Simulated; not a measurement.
# BGePH (doublet): B97M-V, PBE0 over a scan of the distance Ge2–H4, cc-pVDZ, part 2 of 3

Gaussian basis; cc-pVDZ, all electrons in the functionals.

**11. B97M-V, 4.299 Å**

in.yaml

```yaml
crystal:
  periodic: [false, false, false]
  atoms:
    - {symbol: B, position_ang: [0.000000, -1.270805, -0.807219]}
    - {symbol: Ge, position_ang: [0.000000, 0.009347, 0.784522]}
    - {symbol: P, position_ang: [0.000000, 0.281644, -1.591286]}
    - {symbol: H, position_ang: [0.000000, 4.301938, 1.019177]}
basis:
  gaussian: {orbitals: cc-pVDZ}
magnetization: {spin_polarized: true, initial_magnetization: 1}
hamiltonian: {xc: {name: B97M-V}}
```

Launch:

```
dft run in.yaml --threads 1 --pin off --events-out ev --progress --plain --max-ram 2393MiB
```

Standard output (excerpt; [...] marks lines left out):

```text
Functional definition: B97M-V
  name "B97M-V"
  cite "Mardirossian & Head-Gordon, J. Chem. Phys. 142, 074111 (2015) doi:10.1063/1.4907719"
  cite "Becke, J. Chem. Phys. 107, 8554 (1997) doi:10.1063/1.475007"
  cite "Vydrov & Van Voorhis, J. Chem. Phys. 133, 244103 (2010) doi:10.1063/1.3521275"
  # Of w^i u^j: cxij and so on, Table III.
[...]
  gx(w, u) = cx00 + cx01*u + cx02*u^2 + (cx10 + cx11*u)*w
[...]
  gos(w, u) = cos00 + cos01*u + cos03*u^3 + cos10*w + cos32*w^3*u^2
[...]
      + integral(e_c_pw_mod_opposite_spin*gos(b97_w_opposite, b97_u_opposite)) + vv10(b, c)
849 factors; their error is unknown
[...]
mean field -66481.01594256 eV, -2443.1322734380 hartree, gradient 9.8e-6 eV, S^2 0.750048; 2 other end points of the search recorded, 0 dependent functions left out
reference -66481.01599488 eV, -2443.1322753609 hartree; 27, 26 occupied and 37, 38 virtual orbitals, 849 factors
Total energy: -66481.01599488 eV, -2443.1322753609 hartree
```

It took 36 s on 1 thread of AMD EPYC 7R43, shared host.

From the report: ⟨S²⟩ of the determinant 0.750 (pure doublet: 0.75).

From 1.566 Å: +2.022 eV.

**12. B97M-V, 5.216 Å**

in.yaml

```yaml
crystal:
  periodic: [false, false, false]
  atoms:
    - {symbol: B, position_ang: [0.000000, -1.278800, -0.807656]}
    - {symbol: Ge, position_ang: [0.000000, 0.001352, 0.784085]}
    - {symbol: P, position_ang: [0.000000, 0.273649, -1.591723]}
    - {symbol: H, position_ang: [0.000000, 5.209576, 1.068793]}
basis:
  gaussian: {orbitals: cc-pVDZ}
magnetization: {spin_polarized: true, initial_magnetization: 1}
hamiltonian: {xc: {name: B97M-V}}
```

The command is unchanged.

Standard output (excerpt; [...] marks lines left out):

```text
Functional definition: B97M-V
  name "B97M-V"
  cite "Mardirossian & Head-Gordon, J. Chem. Phys. 142, 074111 (2015) doi:10.1063/1.4907719"
  cite "Becke, J. Chem. Phys. 107, 8554 (1997) doi:10.1063/1.475007"
  cite "Vydrov & Van Voorhis, J. Chem. Phys. 133, 244103 (2010) doi:10.1063/1.3521275"
  # Of w^i u^j: cxij and so on, Table III.
[...]
  gx(w, u) = cx00 + cx01*u + cx02*u^2 + (cx10 + cx11*u)*w
[...]
  gos(w, u) = cos00 + cos01*u + cos03*u^3 + cos10*w + cos32*w^3*u^2
[...]
      + integral(e_c_pw_mod_opposite_spin*gos(b97_w_opposite, b97_u_opposite)) + vv10(b, c)
849 factors; their error is unknown
[...]
mean field -66481.01014698 eV, -2443.1320604545 hartree, gradient 7.4e-6 eV, S^2 0.750003; 4 other end points of the search recorded, 0 dependent functions left out
reference -66481.01020207 eV, -2443.1320624787 hartree; 27, 26 occupied and 37, 38 virtual orbitals, 849 factors
Total energy: -66481.01020207 eV, -2443.1320624787 hartree
```

Wall time 31 s (1 thread of AMD EPYC 7R43, shared host).

From the report: ⟨S²⟩ of the determinant 0.750 (pure doublet: 0.75).

From 1.566 Å: +2.027 eV.

**13. PBE0, 1.282 Å**

in.yaml

```yaml
crystal:
  periodic: [false, false, false]
  atoms:
    - {symbol: B, position_ang: [0.000000, -1.244500, -0.805781]}
    - {symbol: Ge, position_ang: [0.000000, 0.035652, 0.785960]}
    - {symbol: P, position_ang: [0.000000, 0.307949, -1.589848]}
    - {symbol: H, position_ang: [0.000000, 1.315741, 0.855936]}
basis:
  gaussian: {orbitals: cc-pVDZ}
magnetization: {spin_polarized: true, initial_magnetization: 1}
hamiltonian: {xc: {name: PBE0}}
output: {forces: true, orbitals: {seedname: orbitals}}
```

The command is unchanged.

Standard output:

```text
Functional definition: PBE0
  name "PBE0"
  cite "Adamo & Barone, J. Chem. Phys. 110, 6158 (1999) doi:10.1063/1.478522"
  cite "Perdew, Burke & Ernzerhof, Phys. Rev. Lett. 77, 3865 (1996) doi:10.1103/PhysRevLett.77.3865"
  parent pbe
  parameter a = 0.25
  parameter kappa = 0.804
  parameter beta = 0.06672455060314922
  exchange = (1 - a)*pbe_x(kappa = kappa, mu = beta*pi^2/3) + a*exact_x
  correlation = pbe_c(beta = beta)
696 factors; integrals over basis functions are off by at most 1.2e-3 eV
mean field evaluation 1: about -66480.4670 eV, gradient 1.8e1 eV
mean field evaluation 2: about -66475.0556 eV, gradient 3.0e1 eV
mean field evaluation 4: about -66482.8894 eV, gradient 3.9e0 eV
mean field evaluation 8: about -66483.0904 eV, gradient 1.4e-1 eV
mean field evaluation 16: about -66483.0912 eV, gradient 1.8e-3 eV
mean field -66483.09123310 eV, -2443.2085389585 hartree, gradient 4.0e-5 eV, S^2 0.766648; 2 other end points of the search recorded, 0 dependent functions left out
the calculation of the forces begins
reference -66483.09125512 eV, -2443.2085397679 hartree; 27, 26 occupied and 37, 38 virtual orbitals, 696 factors
Total energy: -66483.09125512 eV, -2443.2085397679 hartree
Atom 0 at     0.000000    -1.244500    -0.805781 Å, force     0.000000    -0.548547     0.389286 eV/Å
Atom 1 at     0.000000     0.035652     0.785960 Å, force    -0.000000    -8.116927    -0.674130 eV/Å
Atom 2 at     0.000000     0.307949    -1.589848 Å, force    -0.000000     0.541940    -0.285545 eV/Å
Atom 3 at     0.000000     1.315741     0.855936 Å, force     0.000000     8.123534     0.570389 eV/Å
Dipole moment:     0.000000     0.240061     0.279638 e Å
```

Wall time 6 s (1 thread of AMD EPYC 7R43, shared host).

From the report: ⟨S²⟩ of the determinant 0.767 (pure doublet: 0.75).

**14. PBE0, 1.435 Å**

in.yaml

```yaml
crystal:
  periodic: [false, false, false]
  atoms:
    - {symbol: B, position_ang: [0.000000, -1.245834, -0.805854]}
    - {symbol: Ge, position_ang: [0.000000, 0.034318, 0.785887]}
    - {symbol: P, position_ang: [0.000000, 0.306615, -1.589921]}
    - {symbol: H, position_ang: [0.000000, 1.467179, 0.864215]}
basis:
  gaussian: {orbitals: cc-pVDZ}
magnetization: {spin_polarized: true, initial_magnetization: 1}
hamiltonian: {xc: {name: PBE0}}
output: {forces: true, orbitals: {seedname: orbitals}}
```

Same command.

Standard output:

```text
Functional definition: PBE0
  name "PBE0"
  cite "Adamo & Barone, J. Chem. Phys. 110, 6158 (1999) doi:10.1063/1.478522"
  cite "Perdew, Burke & Ernzerhof, Phys. Rev. Lett. 77, 3865 (1996) doi:10.1103/PhysRevLett.77.3865"
  parent pbe
  parameter a = 0.25
  parameter kappa = 0.804
  parameter beta = 0.06672455060314922
  exchange = (1 - a)*pbe_x(kappa = kappa, mu = beta*pi^2/3) + a*exact_x
  correlation = pbe_c(beta = beta)
696 factors; integrals over basis functions are off by at most 1.2e-3 eV
mean field evaluation 1: about -66481.2320 eV, gradient 1.8e1 eV
mean field evaluation 2: about -66475.3651 eV, gradient 3.1e1 eV
mean field evaluation 4: about -66483.6679 eV, gradient 3.9e0 eV
mean field evaluation 8: about -66483.8714 eV, gradient 1.5e-1 eV
mean field evaluation 16: about -66483.8723 eV, gradient 1.9e-3 eV
mean field -66483.87232119 eV, -2443.2372434166 hartree, gradient 3.2e-5 eV, S^2 0.767365; 1 other end points of the search recorded, 0 dependent functions left out
the calculation of the forces begins
reference -66483.87234327 eV, -2443.2372442281 hartree; 27, 26 occupied and 37, 38 virtual orbitals, 696 factors
Total energy: -66483.87234327 eV, -2443.2372442281 hartree
Atom 0 at     0.000000    -1.245834    -0.805854 Å, force     0.000000    -0.490851     0.254923 eV/Å
Atom 1 at     0.000000     0.034318     0.785887 Å, force    -0.000000    -2.621255    -0.121762 eV/Å
Atom 2 at     0.000000     0.306615    -1.589921 Å, force    -0.000000     0.473474    -0.327634 eV/Å
Atom 3 at     0.000000     1.467179     0.864215 Å, force     0.000000     2.638632     0.194473 eV/Å
Dipole moment:     0.000000     0.200856     0.257995 e Å
```

It took 6 s on 1 thread of AMD EPYC 7R43, shared host.

From the report: ⟨S²⟩ of the determinant 0.767 (pure doublet: 0.75).

**15. PBE0, 1.566 Å**

in.yaml

```yaml
crystal:
  periodic: [false, false, false]
  atoms:
    - {symbol: B, position_ang: [0.000000, -1.246974, -0.805916]}
    - {symbol: Ge, position_ang: [0.000000, 0.033178, 0.785825]}
    - {symbol: P, position_ang: [0.000000, 0.305475, -1.589983]}
    - {symbol: H, position_ang: [0.000000, 1.596606, 0.871290]}
basis:
  gaussian: {orbitals: cc-pVDZ}
magnetization: {spin_polarized: true, initial_magnetization: 1}
hamiltonian: {xc: {name: PBE0}}
output: {forces: true, orbitals: {seedname: orbitals}}
```

Same command.

Standard output:

```text
Functional definition: PBE0
  name "PBE0"
  cite "Adamo & Barone, J. Chem. Phys. 110, 6158 (1999) doi:10.1063/1.478522"
  cite "Perdew, Burke & Ernzerhof, Phys. Rev. Lett. 77, 3865 (1996) doi:10.1103/PhysRevLett.77.3865"
  parent pbe
  parameter a = 0.25
  parameter kappa = 0.804
  parameter beta = 0.06672455060314922
  exchange = (1 - a)*pbe_x(kappa = kappa, mu = beta*pi^2/3) + a*exact_x
  correlation = pbe_c(beta = beta)
696 factors; integrals over basis functions are off by at most 1.0e-3 eV
mean field evaluation 1: about -66481.3954 eV, gradient 1.8e1 eV
mean field evaluation 2: about -66475.1813 eV, gradient 3.2e1 eV
mean field evaluation 4: about -66483.8289 eV, gradient 3.9e0 eV
mean field evaluation 8: about -66484.0331 eV, gradient 1.6e-1 eV
mean field evaluation 16: about -66484.0341 eV, gradient 1.9e-3 eV
mean field -66484.03410667 eV, -2443.2431889231 hartree, gradient 3.8e-5 eV, S^2 0.768262; 2 other end points of the search recorded, 0 dependent functions left out
the calculation of the forces begins
reference -66484.03412872 eV, -2443.2431897336 hartree; 27, 26 occupied and 37, 38 virtual orbitals, 696 factors
Total energy: -66484.03412872 eV, -2443.2431897336 hartree
Atom 0 at     0.000000    -1.246974    -0.805916 Å, force     0.000000    -0.444733     0.155329 eV/Å
Atom 1 at     0.000000     0.033178     0.785825 Å, force    -0.000000    -0.042796     0.191745 eV/Å
Atom 2 at     0.000000     0.305475    -1.589983 Å, force    -0.000000     0.417825    -0.358329 eV/Å
Atom 3 at     0.000000     1.596606     0.871290 Å, force     0.000000     0.069704     0.011255 eV/Å
Dipole moment:    -0.000000     0.160142     0.235583 e Å
```

Run time: 5.5 s. Hardware: 1 thread of AMD EPYC 7R43, shared host.

From the report: ⟨S²⟩ of the determinant 0.768 (pure doublet: 0.75).

**16. PBE0, 1.757 Å**

in.yaml

```yaml
crystal:
  periodic: [false, false, false]
  atoms:
    - {symbol: B, position_ang: [0.000000, -1.248641, -0.806007]}
    - {symbol: Ge, position_ang: [0.000000, 0.031511, 0.785734]}
    - {symbol: P, position_ang: [0.000000, 0.303808, -1.590074]}
    - {symbol: H, position_ang: [0.000000, 1.785891, 0.881637]}
basis:
  gaussian: {orbitals: cc-pVDZ}
magnetization: {spin_polarized: true, initial_magnetization: 1}
hamiltonian: {xc: {name: PBE0}}
output: {orbitals: {seedname: orbitals}}
```

Launched as before.

Standard output (excerpt; [...] marks lines left out):

```text
Functional definition: PBE0
  name "PBE0"
  cite "Adamo & Barone, J. Chem. Phys. 110, 6158 (1999) doi:10.1063/1.478522"
  cite "Perdew, Burke & Ernzerhof, Phys. Rev. Lett. 77, 3865 (1996) doi:10.1103/PhysRevLett.77.3865"
  parent pbe
[...]
697 factors; integrals over basis functions are off by at most 1.2e-3 eV
[...]
mean field -66483.84526066 eV, -2443.2362489605 hartree, gradient 4.6e-5 eV, S^2 0.770767; 0 other end points of the search recorded, 0 dependent functions left out
reference -66483.84528285 eV, -2443.2362497759 hartree; 27, 26 occupied and 37, 38 virtual orbitals, 697 factors
Total energy: -66483.84528285 eV, -2443.2362497759 hartree
```

Wall time 4.7 s (1 thread of AMD EPYC 7R43, shared host).

From the report: ⟨S²⟩ of the determinant 0.771 (pure doublet: 0.75).

From 1.566 Å: +0.189 eV.

**17. PBE0, 1.945 Å**

in.yaml

```yaml
crystal:
  periodic: [false, false, false]
  atoms:
    - {symbol: B, position_ang: [0.000000, -1.250281, -0.806097]}
    - {symbol: Ge, position_ang: [0.000000, 0.029871, 0.785644]}
    - {symbol: P, position_ang: [0.000000, 0.302168, -1.590164]}
    - {symbol: H, position_ang: [0.000000, 1.971972, 0.891809]}
basis:
  gaussian: {orbitals: cc-pVDZ}
magnetization: {spin_polarized: true, initial_magnetization: 1}
hamiltonian: {xc: {name: PBE0}}
output: {orbitals: {seedname: orbitals}}
```

The command is unchanged.

Standard output (excerpt; [...] marks lines left out):

```text
Functional definition: PBE0
  name "PBE0"
  cite "Adamo & Barone, J. Chem. Phys. 110, 6158 (1999) doi:10.1063/1.478522"
  cite "Perdew, Burke & Ernzerhof, Phys. Rev. Lett. 77, 3865 (1996) doi:10.1103/PhysRevLett.77.3865"
  parent pbe
[...]
697 factors; integrals over basis functions are off by at most 1.6e-3 eV
[...]
mean field -66483.44540637 eV, -2443.2215545863 hartree, gradient 5.2e-5 eV, S^2 0.778278; 0 other end points of the search recorded, 0 dependent functions left out
reference -66483.44542908 eV, -2443.2215554207 hartree; 27, 26 occupied and 37, 38 virtual orbitals, 697 factors
Total energy: -66483.44542908 eV, -2443.2215554207 hartree
```

Run time: 4.5 s. Hardware: 1 thread of AMD EPYC 7R43, shared host.

From the report: ⟨S²⟩ of the determinant 0.778 (pure doublet: 0.75).

From 1.566 Å: +0.589 eV.

**18. PBE0, 2.135 Å**

in.yaml

```yaml
crystal:
  periodic: [false, false, false]
  atoms:
    - {symbol: B, position_ang: [0.000000, -1.251937, -0.806188]}
    - {symbol: Ge, position_ang: [0.000000, 0.028215, 0.785553]}
    - {symbol: P, position_ang: [0.000000, 0.300512, -1.590255]}
    - {symbol: H, position_ang: [0.000000, 2.160032, 0.902090]}
basis:
  gaussian: {orbitals: cc-pVDZ}
magnetization: {spin_polarized: true, initial_magnetization: 1}
hamiltonian: {xc: {name: PBE0}}
output: {orbitals: {seedname: orbitals}}
```

The command is unchanged.

Standard output (excerpt; [...] marks lines left out):

```text
Functional definition: PBE0
  name "PBE0"
  cite "Adamo & Barone, J. Chem. Phys. 110, 6158 (1999) doi:10.1063/1.478522"
  cite "Perdew, Burke & Ernzerhof, Phys. Rev. Lett. 77, 3865 (1996) doi:10.1103/PhysRevLett.77.3865"
  parent pbe
[...]
697 factors; integrals over basis functions are off by at most 1.7e-3 eV
[...]
mean field -66482.99720194 eV, -2443.2050833773 hartree, gradient 5.1e-5 eV, S^2 0.811001; 2 other end points of the search recorded, 0 dependent functions left out
reference -66482.99722530 eV, -2443.2050842356 hartree; 27, 26 occupied and 37, 38 virtual orbitals, 697 factors
Total energy: -66482.99722530 eV, -2443.2050842356 hartree
```

Run time: 6.5 s. Hardware: 1 thread of AMD EPYC 7R43, shared host.

From the report: ⟨S²⟩ of the determinant 0.811 (pure doublet: 0.75).

From 1.566 Å: +1.037 eV.

Orbitals, density, ELF and potential are computed afterwards from the orbital file.

Frontier orbitals at PBE0/cc-pVDZ (alpha spin), with the share of their density that lies nearest to each atom:

```csv
orbital,energy (eV),lies on
HOMO,-6.79,B1 32 %; Ge2 30 %; P3 19 %
LUMO,-2.73,Ge2 61 %; P3 30 %
```

ELF in a plane through or near 4 of the atoms.

Ten even steps from ' ' (0.00) to '@' (1.00):
```
                                                        
                          ..----==--::..                
                        ..--**####**++--..              
                        ==**%%@@@@@@%%**--..            
                      ..++%%@@@@@@@@@@##++::            
          --++==..    ..**%%@@##++##%%##++::..          
        **@@@@@@%%::    ++%%==--**----##**--..          
      --@@@@@@@@@@##::..==##----%%----####==::..        
      **@@@@@@@@@@@@++::==**++::..::**%%##++--..        
    ..##@@@@@@@@@@@@##==--==****##%%%%%%%%**==::        
    ..++@@@@@@@@@@%%++::....--++**..**  ++**++==..      
      ..##%%%%%%##**--..****::--**..++..**%%##++..      
        --==++++**++::--====----****--**%%%%%%**::      
            ..--++##==::==++::==**##%%@@@@@@%%++..      
              ::++%%##**==--++**++++##%%%%##**--        
              ::++%%@@%%######**==--==****++--..        
              ..--##%%@@@@%%##++::..........            
                ..--++**##**==::                        
                  ..::------..                          
                                                        
```
The map spans 9.5 Å across and 7.4 Å up, centred on the molecule. Atoms in the plane (x, y in Å): B1 (1.6, -0.5), Ge2 (-0.4, -0.9), P3 (0.9, 1.1), H4 (-2.1, 0.3).

log10 of the density (e/Å³) in the same plane.

Ten even steps from '0' (-4.0) to '9' (2.0):
```
0000000000001112221110000000
0000000000012233333221000000
0000000000122333433321100000
0000000111223444544432210000
0000112222334455655443221000
0001222333334566666543321000
0012233444445567976554321100
0012344554445568976554332100
0022345665555566776654432100
0022445665555566666655432200
0022345565566666667665432210
0012334555679976668665432210
0012234455679976666655432210
0001223445668866555554432100
0000122345556655554443322100
0000112334555555444433221100
0001111233444444333322210000
0011111122333333222211100000
0011111222223322221110000000
0111111111112211110000000000
```
The map spans 9.5 Å across and 7.4 Å up, centred on the molecule. Atoms in the plane (x, y in Å): B1 (1.6, -0.5), Ge2 (-0.4, -0.9), P3 (0.9, 1.1), H4 (-2.1, 0.3).

On the surface of density 0.002 e/bohr³ the electrostatic potential runs from -0.12 V near P3 to 1.51 V near Ge2.

The spin density lies nearest to B1 50 %; H4 24 %; Ge2 15 % (both signs); P3 12 % (both signs).

(Part 2 of 3 ends here.)
